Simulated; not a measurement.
# YIr2Si2 (I4/mmm): equation of state, part 4 of 4

Aim: the bulk modulus of YIr2Si2 (I4/mmm) from energies at several volumes around the relaxed one, with shape and atoms relaxed at each.

DFT PBE, scalar-relativistic, plane waves, PAW. Spin polarisation is switched off on purpose; where the compound carries moments, volume, stiffness and gap are then not the real material's.

## (5) Volume × 1.040

The COD entry's cell or inner coordinates are ideal or old and differ from later refinements, so a difference from it is no clean test against experiment.

Input file input.yaml:

```yaml
crystal:
  lattice:
    - [-2.0655386015, 2.0655386015, 5.0616349154]
    - [2.0655386015, -2.0655386015, 5.0616349154]
    - [2.0655386015, 2.0655386015, -5.0616349154]
  atoms:
    - { symbol: "Y", position: [0.0, 0.0, 0.0] }
    - { symbol: Si, position: [0.3777033032, 0.3777033032, 0.0] }
    - { symbol: Si, position: [0.6222966968, 0.6222966968, 0.0] }
    - { symbol: Ir, position: [0.75, 0.25, 0.5] }
    - { symbol: Ir, position: [0.25, 0.75, 0.5] }
basis:
  ecutwfc: 420
  ecutrho_ratio: 4
kpoints:
  mp_grid: { grid: [14, 14, 14] }
hamiltonian:
  xc: pbe
scf:
  occupations: { method: gaussian, width: 0.05 }
output:
  forces: true
  stress: true
  eigenvalues: true
relax:
  f_tol: 0.01
  max_steps: 40
  cell: { stress_tol: 0.1, fix: [volume] }
```

Launch:

```
> dft run input.yaml --threads 1 --pin off --max-ram 2560MiB --backend cpu --events-out ev --progress --plain --runs-dir out
```

Output:

```text
Warning: RAYON_NUM_THREADS=1 ignored (pool sized by the plan → 1); use --threads N
basis.fft_grid_basis auto: the FFT boxes are laid along the combinations [[1, 0, 1], [0, 1, 1], [0, 0, 1]] of the cell's own vectors, 4.131, 4.131 and 5.844 Å long. The dense box has 30×30×40 points. Along the cell's own vectors, as sized, it would have 40×40×40, 1.78 times as many. Of the 16 symmetry operations that the crystal satisfies within crystal.symmetry.tolerance (time reversal apart; of a slab, those that keep its plane) the dense box along the cell's own vectors carries 16, and the one as laid loses 12 of those. basis.fft_grid_basis: typed keeps the cell's own vectors: state it where this run's energies or levels are differenced outside the engine with another run's, or held beside a run that keeps those vectors.
Engine: dft, aarch64-unknown-linux-gnu
Pseudopotentials: kind: paw
Pseudopotential: Y, paw, valence charge 11, recommended cutoff 420 eV (normal), Y.paw
Pseudopotential: Si, paw, valence charge 4, recommended cutoff 420 eV (normal), Si.paw
Pseudopotential: Ir, paw, valence charge 17, recommended cutoff 420 eV (normal), Ir.paw
Functional definition: PBE
  parameter kappa = 0.804
  parameter beta = 0.06672455060314922
  exchange = pbe_x(kappa = kappa, mu = beta*pi^2/3)
  correlation = pbe_c(beta = beta)
Crystal: 5 atoms, lattice volume = 86.381 Å³
Basis set: ecut = 420 eV, 1677 PW (Γ), FFT grids on a1+a3, a2+a3, a3, exchange–correlation on 60×60×80 points (8 copies of the dense FFT grid, shifted against one another)
Bands: 32, of which v1, the nominal top of the filled ones, is band 27 counted from 1 (26 counted from 0)
Symmetry: 16 space group operations
Space group: I4/mmm (ITA 139), of the structure as read, at distance tolerance 4.4e-5 Å
k-points: 244 of 2744
Non-local potential: Y, projectors of the file, l = 0: 3, l = 1: 2, l = 2: 2, l = 3: 1
Non-local potential: Si, projectors of the file, l = 0: 2, l = 1: 2, l = 2: 2
Non-local potential: Ir, projectors of the file, l = 0: 3, l = 1: 2, l = 2: 2, l = 3: 1
PAW form: soft (Blöchl's): semilocal exchange-correlation on the pseudo side does not see the compensation charge
PAW one-centre angular grid: Y, 590 points (default); XC on 64 Gauss nodes
PAW one-centre angular grid: Si, 110 points (default); XC on 64 Gauss nodes
PAW one-centre angular grid: Ir, 590 points (default); XC on 64 Gauss nodes
Initial density: superposition of atomic densities (neutral atoms: chi_scale 0, normalization atom), corrected by the library's trained network
Initial wavefunctions: pseudopotential atomic-orbital guess
Functional: x = pbe(κ = 0.804, μ = 0.2195149727645171), c = pbe(β = 0.06672455060314922)
SCF iter   1: F=—  HF=-28996.252723 eV  |F-HF|=—  |Δ(HF+E_count)|=         —  Δρ=2.39e-3  dr2=3.55e-3  ethr=1.77e-3  ⟨swp⟩=5.8  Hψ=31417  notcnv=0
preconditioner: auto → Kerker (q_TF=auto, 2.515 Å⁻¹)  [metal: Δε(μ)=0.004 eV  Ē_g=9.682 eV  σ=0.050 eV  W_gap=0.04  n_scr=32 (ndim 8)  ℏωp=23.6 eV  f_vac=0.000  D(μ)=2.61/eV (n_scr^D=14)]
SCF iter   2: F=—  HF=-28996.254135 eV  |F-HF|=—  |Δ(HF+E_count)|=   1.41e-3  Δρ=1.36e-3  dr2=1.37e-3  ethr=6.71e-6  ⟨swp⟩=2.1  Hψ=13435  notcnv=0  defer=1
SCF iter   3: F=—  HF=-28996.254173 eV  |F-HF|=—  |Δ(HF+E_count)|=   3.86e-5  Δρ=3.04e-4  dr2=1.68e-4  ethr=2.58e-6  ⟨swp⟩=2.3  Hψ=10831  notcnv=0  defer=1
SCF iter   4: F=—  HF=-28996.254128 eV  |F-HF|=—  |Δ(HF+E_count)|=   4.50e-5  Δρ=1.16e-4  dr2=1.75e-5  ethr=3.17e-7  ⟨swp⟩=2.0  Hψ=10710  notcnv=0  defer=1
SCF iter   5: F=—  HF=-28996.254123 eV  |F-HF|=—  |Δ(HF+E_count)|=   4.78e-6  Δρ=2.07e-5  dr2=6.76e-7  ethr=3.30e-8  ⟨swp⟩=2.0  Hψ=10930  notcnv=0  defer=1
SCF iter   6: F=-28996.254123 eV  HF=-28996.254123 eV  |F-HF|=2.20e-8  |Δ(HF+E_count)|=   4.03e-9  Δρ=6.32e-6  dr2=3.94e-8  ethr=1.89e-10  ⟨swp⟩=7.6  Hψ=31042  notcnv=0
SCF 1 converged in 6 iterations: F = -28996.254123 eV  dr2 = 3.94e-8
relax step   1: F+E_penalty+E_count = -28996.25412335 eV  Δ(F+E_penalty+E_count) = +0.000e0 eV  max|allowed force component| = 1.702e-1 eV/Å  Δτ_max = 0.0000 Å  P = -6.521 GPa  Ω = 86.381 Å³  fix = [volume]  reactions: volume -6.521 GPa  (6 SCF iters, dr2 threshold 1.00e-7 eV, accepted)
Initial density: handed on by an earlier stage of this run
Initial wavefunctions: those handed on with the density
iter 1 solved again at ethr=2.72e-7 eV; its pass at ethr=3.10e-3 eV (dr2=1.44e-4 eV) is discarded
SCF iter   1: F=—  HF=-28996.255480 eV  |F-HF|=—  |Δ(HF+E_count)|=         —  Δρ=3.91e-4  dr2=1.48e-4  ethr=2.72e-7  ⟨swp⟩=2.9  Hψ=34825  notcnv=0
preconditioner: auto → Kerker (q_TF=auto, 2.515 Å⁻¹)  [metal: Δε(μ)=0.002 eV  Ē_g=9.697 eV  σ=0.050 eV  W_gap=0.03  n_scr=32 (ndim 8)  ℏωp=23.6 eV  f_vac=0.000  D(μ)=2.64/eV (n_scr^D=14)]
SCF iter   2: F=—  HF=-28996.255452 eV  |F-HF|=—  |Δ(HF+E_count)|=   2.79e-5  Δρ=2.14e-4  dr2=5.17e-5  ethr=2.72e-7  ⟨swp⟩=1.0  Hψ=7818  notcnv=0
SCF iter   3: F=—  HF=-28996.255439 eV  |F-HF|=—  |Δ(HF+E_count)|=   1.33e-5  Δρ=3.10e-5  dr2=2.13e-6  ethr=9.75e-8  ⟨swp⟩=2.0  Hψ=10897  notcnv=0
iter 4 did not close the SCF: its close was put off for the readings that it lacked (scf_convergence_deferred on its scf_iter line)
SCF iter   4: F=-28996.255439 eV  HF=-28996.255439 eV  |F-HF|=3.16e-8  |Δ(HF+E_count)|=   5.03e-7  Δρ=1.01e-5  dr2=6.91e-8  ethr=4.03e-9  ⟨swp⟩=2.0  Hψ=11022  notcnv=0
iter 5 did not close the SCF: its close was put off for the readings that it lacked (scf_convergence_deferred on its scf_iter line)
SCF iter   5: F=-28996.255439 eV  HF=-28996.255439 eV  |F-HF|=2.06e-9  |Δ(HF+E_count)|=   9.43e-9  Δρ=2.38e-6  dr2=5.04e-9  ethr=1.30e-10  ⟨swp⟩=2.0  Hψ=11852  notcnv=0
SCF iter   6: F=-28996.255439 eV  HF=-28996.255439 eV  |F-HF|=3.46e-10  |Δ(HF+E_count)|=  1.86e-10  Δρ=5.26e-7  dr2=4.89e-10  ethr=9.52e-12  ⟨swp⟩=1.0  Hψ=21224  notcnv=0
SCF 2 converged in 6 iterations: F = -28996.255439 eV  dr2 = 4.89e-10
relax step   2: F+E_penalty+E_count = -28996.25543867 eV  Δ(F+E_penalty+E_count) = -1.315e-3 eV  max|allowed force component| = 2.709e-2 eV/Å  Δτ_max = 0.0071 Å  P = -6.296 GPa  Ω = 86.381 Å³  energy of the carried Pulay correction = +6.248e-17 eV  fix = [volume]  reactions: volume -6.296 GPa  (6 SCF iters, dr2 threshold 5.00e-7 eV, accepted)
iter 1 solved again at ethr=1.39e-7 eV; its pass at ethr=3.10e-3 eV (dr2=7.36e-5 eV) is discarded
SCF iter   1: F=—  HF=-28996.255672 eV  |F-HF|=—  |Δ(HF+E_count)|=         —  Δρ=2.99e-4  dr2=9.17e-5  ethr=1.39e-7  ⟨swp⟩=3.2  Hψ=40856  notcnv=0
preconditioner: auto → Kerker (q_TF=auto, 2.515 Å⁻¹)  [metal: Δε(μ)=0.002 eV  Ē_g=9.700 eV  σ=0.050 eV  W_gap=0.03  n_scr=32 (ndim 8)  ℏωp=23.6 eV  f_vac=0.000  D(μ)=2.66/eV (n_scr^D=14)]
SCF iter   2: F=—  HF=-28996.255653 eV  |F-HF|=—  |Δ(HF+E_count)|=   1.89e-5  Δρ=1.74e-4  dr2=3.39e-5  ethr=1.39e-7  ⟨swp⟩=1.0  Hψ=7820  notcnv=0
SCF iter   3: F=—  HF=-28996.255643 eV  |F-HF|=—  |Δ(HF+E_count)|=   1.05e-5  Δρ=1.83e-5  dr2=3.90e-7  ethr=6.40e-8  ⟨swp⟩=2.0  Hψ=11228  notcnv=0
iter 4 did not close the SCF: its close was put off for the readings that it lacked (scf_convergence_deferred on its scf_iter line)
SCF iter   4: F=-28996.255643 eV  HF=-28996.255643 eV  |F-HF|=1.33e-9  |Δ(HF+E_count)|=   8.90e-8  Δρ=4.40e-6  dr2=1.28e-8  ethr=7.36e-10  ⟨swp⟩=2.1  Hψ=11337  notcnv=0
iter 5 did not close the SCF: its close was put off for the readings that it lacked (scf_convergence_deferred on its scf_iter line)
SCF iter   5: F=-28996.255643 eV  HF=-28996.255643 eV  |F-HF|=4.00e-11  |Δ(HF+E_count)|=   3.68e-9  Δρ=1.10e-6  dr2=1.09e-9  ethr=2.42e-11  ⟨swp⟩=2.4  Hψ=11740  notcnv=0
SCF iter   6: F=-28996.255643 eV  HF=-28996.255643 eV  |F-HF|=2.18e-11  |Δ(HF+E_count)|=  2.36e-10  Δρ=1.83e-7  dr2=4.18e-11  ethr=2.06e-12  ⟨swp⟩=1.0  Hψ=20102  notcnv=0
SCF 3 converged in 6 iterations: F = -28996.255643 eV  dr2 = 4.18e-11
relax step   3: F+E_penalty+E_count = -28996.25564252 eV  Δ(F+E_penalty+E_count) = -2.038e-4 eV  max|allowed force component| = 1.990e-3 eV/Å  Δτ_max = 0.0018 Å  P = -6.196 GPa  Ω = 86.381 Å³  fix = [volume]  reactions: volume -6.196 GPa  (6 SCF iters, dr2 threshold 2.34e-7 eV, accepted)
[... 12 lines left out ...]
relax step   4: F+E_penalty+E_count = -28996.25569067 eV  Δ(F+E_penalty+E_count) = -4.816e-5 eV  max|allowed force component| = 1.575e-4 eV/Å  Δτ_max = 0.0002 Å  P = -6.216 GPa  Ω = 86.381 Å³  energy of the carried Pulay correction = -3.471e-18 eV  fix = [volume]  reactions: volume -6.216 GPa  (6 SCF iters, dr2 threshold 5.38e-8 eV, accepted)
Initial wavefunctions: pseudopotential atomic-orbital guess (no wavefunctions were taken with the density)
iter 1 solved again at ethr=1.24e-7 eV; its pass at ethr=3.10e-3 eV (dr2=6.59e-5 eV) is discarded
SCF iter   1: F=—  HF=-28996.255685 eV  |F-HF|=—  |Δ(HF+E_count)|=         —  Δρ=2.59e-6  dr2=1.45e-9  ethr=1.24e-7  ⟨swp⟩=3.0  Hψ=51625  notcnv=0
eigensolver tolerance schedule: the retry pair's looser diagonalisation over-reported the residual by 45396.12 of it (diagonalisation noise at an unbounded share of the residual, at the tolerance the schedule requests for it); recorded, not acted on — ethr = c·dr2/N_el stays at c = 1.0e-1
SCF iter   2: F=—  HF=-28996.255685 eV  |F-HF|=—  |Δ(HF+E_count)|=   1.63e-7  Δρ=1.19e-6  dr2=2.75e-10  ethr=2.74e-12  ⟨swp⟩=3.3  Hψ=19150  notcnv=0
iter 3 did not close the SCF: its close was put off for the readings that it lacked (scf_convergence_deferred on its scf_iter line)
SCF iter   3: F=-28996.255685 eV  HF=-28996.255685 eV  |F-HF|=5.82e-11  |Δ(HF+E_count)|=  1.20e-10  Δρ=5.83e-7  dr2=6.81e-11  ethr=1.00e-12  ⟨swp⟩=1.0  Hψ=7808  notcnv=0
iter 4 did not close the SCF: its close was put off for the readings that it lacked (scf_convergence_deferred on its scf_iter line)
SCF iter   4: F=-28996.255685 eV  HF=-28996.255685 eV  |F-HF|=3.64e-12  |Δ(HF+E_count)|=  6.18e-11  Δρ=6.36e-8  dr2=2.53e-12  ethr=1.00e-12  ⟨swp⟩=1.0  Hψ=7808  notcnv=0
iter 5 did not close the SCF: its close was put off for the readings that it lacked (scf_convergence_deferred on its scf_iter line)
SCF iter   5: F=-28996.255685 eV  HF=-28996.255685 eV  |F-HF|=1.09e-11  |Δ(HF+E_count)|=  3.64e-12  Δρ=2.14e-8  dr2=3.77e-13  ethr=1.00e-12  ⟨swp⟩=1.0  Hψ=7808  notcnv=0
iter 6 did not close the SCF: its close was put off for the readings that it lacked (scf_convergence_deferred on its scf_iter line)
SCF iter   6: F=-28996.255685 eV  HF=-28996.255685 eV  |F-HF|=7.28e-12  |Δ(HF+E_count)|=  3.64e-12  Δρ=9.01e-9  dr2=6.25e-14  ethr=1.00e-12  ⟨swp⟩=1.0  Hψ=7808  notcnv=0
SCF iter   7: F=-28996.255685 eV  HF=-28996.255685 eV  |F-HF|=7.28e-12  |Δ(HF+E_count)|=  3.64e-12  Δρ=2.10e-9  dr2=4.50e-15  ethr=1.00e-12  ⟨swp⟩=1.0  Hψ=16632  notcnv=0
SCF 5 converged in 7 iterations: F = -28996.255685 eV  dr2 = 4.50e-15
relax step   5: F+E_penalty+E_count = -28996.25568478 eV  Δ(F+E_penalty+E_count) = +5.895e-6 eV  max|allowed force component| = 1.615e-4 eV/Å  Δτ_max = 0.0000 Å  P = -6.216 GPa  Ω = 86.381 Å³  fix = [volume]  reactions: volume -6.216 GPa  stress off target by 3.79e-3 GPa on what of the cell is left free  SCF on the basis re-selected at this cell (its energy is not comparable with the rows above)  (7 SCF iters)
basis re-selected at this cell: Δ(F+E_penalty+E_count) = +5.895e-6 eV, ΔP = +0.000 GPa vs the last step (what re-selecting the basis moved, of the pressure what is left beyond the Pulay correction that the steps carried, after the strain that the cell walked since its last selection, with what the two solves' SCF thresholds leave and, on support functions, any second-order correction that the steps lacked; it is no measure of the basis error at this ecutwfc). This SCF's stress stands 3.79e-3 GPa from its target on what of the cell is left free (relax.cell.stress_tol is 1.00e-1 GPa) and its largest allowed force component is 1.62e-4 eV/Å (relax.f_tol is 1.00e-2 eV/Å): within both
SCF converged after 7 iterations
Free energy (F): -28996.255685 eV
Harris-Foulkes:  -28996.255685 eV  (|F-HF|=7.28e-12)
Internal energy: -28996.252364 eV  (E = F + TS)
E sigma→0 (E₀):  -28996.254024 eV
Entropy (-TS):   -0.003321 eV (-0.664 meV/atom)
Fermi energy:    15.453938 eV
--- Per-component energies (eV) ---
  E_band       = -488.056691
  E_kinetic    = 1636.280011
  E_local      = -4501.784369  (includes V_loc(G=0)·N_el)
  E_nonlocal   = 243.378172
  E_hartree    = 1776.585646
  E_xc         = -822.879373
  E_vxc        = -897.138430  (∫ρ·V_xc dr)
  E_paw        = -22297.516007  (= ΣΔE_a)
  E_vpaw       = -521.963491  (= ΣTr[D̂ρ^β])
  E_aug_tail   = 0.000128  (compensation charges beyond the density's cutoff)
  E_ewald      = -5030.316571
  E_smearing   = -0.003321  (= −TS)
  E_closure    = 0.000000  (closes the sum)
  Σ components = -28996.255685   (vs F -28996.255685, Δ=0.00e0)
--- Forces (eV/Å), atoms counted from 1 ---
  atom   1  Y      0.00000000     0.00000000     0.00000000
  atom   2  Si     0.00000000    -0.00000000     0.00016151
  atom   3  Si    -0.00000000    -0.00000000    -0.00016151
  atom   4  Ir     0.00000000     0.00000000     0.00000000
  atom   5  Ir     0.00000000     0.00000000     0.00000000
  max |Σ_I F_I| component: 1.04e-17 eV/Å
--- Stress (GPa, compression-positive) ---
       -6.214232       0.000000       0.000000
        0.000000      -6.214232      -0.000000
        0.000000      -0.000000      -6.219916
  P = ⅓ Tr σ = -6.2161 GPa (-62.161 kbar)
--- Band table (eV; the first three rows and the last of 244) ---
  k-point 0: bands = ["-76.8951", "-76.8791", "-33.9524", "-33.9524", "-33.7713", "-33.7713", "-33.6903", "-33.6505", "-27.3326", "-7.3195", "-7.3182", "-7.3182", "3.9269", "7.0606", "8.6229", "10.2212", "10.3262", "10.3262", "11.9394", "12.7134", "12.7134", "13.1229", "13.4097", "14.3232", "14.3537", "14.3537", "14.8944", "15.9671", "17.7200", "17.7200", "17.9687", "18.8633"]
  k-point 1: bands = ["-76.8947", "-76.8795", "-33.9536", "-33.9427", "-33.7815", "-33.7705", "-33.6893", "-33.6514", "-27.3322", "-7.3231", "-7.3218", "-7.3187", "4.0250", "7.0981", "8.7088", "10.1061", "10.3917", "10.4088", "11.7456", "12.4497", "12.9308", "13.1168", "13.4116", "14.1387", "14.1930", "14.3104", "14.8496", "16.0810", "16.8537", "17.9175", "18.4202", "19.0295"]
  k-point 2: bands = ["-76.8936", "-76.8806", "-33.9567", "-33.9155", "-33.8101", "-33.7680", "-33.6864", "-33.6541", "-27.3311", "-7.3364", "-7.3319", "-7.3167", "4.3046", "7.2010", "8.9062", "9.8970", "10.5803", "10.6086", "11.4542", "11.7431", "13.0978", "13.2640", "13.3570", "13.7366", "13.8735", "14.2035", "14.7432", "16.1111", "16.2668", "18.4171", "18.5884", "19.3401"]
  k-point 243: bands = ["-76.8951", "-76.8791", "-33.9524", "-33.9524", "-33.7713", "-33.7713", "-33.6907", "-33.6504", "-27.3315", "-7.3371", "-7.3163", "-7.3163", "4.9783", "5.4891", "8.9618", "10.2580", "10.3013", "10.3013", "11.2899", "12.0294", "12.3213", "12.3213", "14.3708", "14.8789", "14.8789", "15.1686", "15.9669", "17.0542", "17.5925", "18.6665", "18.7915", "18.8174"]
--- Relaxed structure (4 steps of the walk, 4 accepted, 1 SCFs on fresh bases) ---
  F+E_penalty+E_count = -28996.25568478 eV   max|allowed force component| = 1.615e-4 eV/Å   (the final SCF, on the basis selected at the relaxed cell)
  cell:  # Å, volume = 86.3808 Å³
    - [-2.0642140240261977, 2.0642140240261977, 5.06813296125437]
    - [2.0642140240261977, -2.0642140240261977, 5.06813296125437]
    - [2.0642140240261977, 2.0642140240261977, -5.06813296125437]
  atoms:
    - { symbol: Y, position: [8.086049803157993e-20, 8.086049803157993e-20, -1.8138298612381537e-35] }
    - { symbol: Si, position: [0.37684598863027435, 0.37684598863027435, 6.025071152037689e-37] }
    - { symbol: Si, position: [0.6231540113697257, 0.6231540113697257, 8.709268910708973e-36] }
    - { symbol: Ir, position: [0.75, 0.25, 0.5] }
    - { symbol: Ir, position: [0.25, 0.75, 0.5] }
```

It took 3.6 min on 1 thread of Arm Neoverse V1, shared host; peak memory 0.73 GiB.

How the relaxation went:

| step | energy from step 1 (meV/atom) | largest force component (eV/Å) | pressure (GPa) | volume (Å³/atom) |
| --- | --- | --- | --- | --- |
| 1 | 0.0 | 0.170 | -6.52 | 17.276 |
| 2 | -0.3 | 0.027 | -6.30 | 17.276 |
| 3 | -0.3 | 0.002 | -6.20 | 17.276 |
| 4 | -0.3 | 0.000 | -6.22 | 17.276 |
| 5 | -0.3 | 0.000 | -6.22 | 17.276 |

Step 1 is the start. Step 5 repeats the geometry before it on a plane-wave basis chosen anew for the final cell, which leaves the energy as it was. The run keeps the 16 symmetry operations that it found, so it can't reach a distortion that breaks them.

This gives: volume 17.276 Å³/atom, pressure -6.22 GPa, metallic.

## (6) Energy and pressure against volume

Energies have the smearing extrapolated to zero and count from the lowest point.

| volume (Å³/atom) | energy (meV/atom) | pressure (GPa) | gap (eV) |
| --- | --- | --- | --- |
| 15.947 | 15.76 | 7.91 | metal |
| 16.279 | 3.79 | 3.73 | metal |
| 16.612 | 0.00 | 0.00 | metal |
| 16.944 | 3.49 | -3.30 | metal |
| 17.276 | 13.43 | -6.22 | metal |

volume (Å³/atom), energy (meV/atom) and a bar:
```
    15.95       15.8 ##############################
    16.28        3.8 #######
    16.61        0.0 
    16.94        3.5 #######
    17.28       13.4 ##########################
```

## (7) What came out

The summary covers parts 1 to 4.

| quantity | value |
| --- | --- |
| V0 | 16.612 Å³/atom |
| B0 | 175 GPa |
| B0′ | 5.0 |
| scatter of the fit | 0.002 meV/atom |

**Reading.** A third-order Birch–Murnaghan fit puts the minimum at 16.61 Å³/atom with a bulk modulus of 175 GPa. One per cent of compression takes about 1.8 GPa. These are values at 0 K without zero-point motion. Spin–orbit coupling is left out, though the cell holds Ir; in elements this heavy it can shift levels and gaps by tenths of an eV.
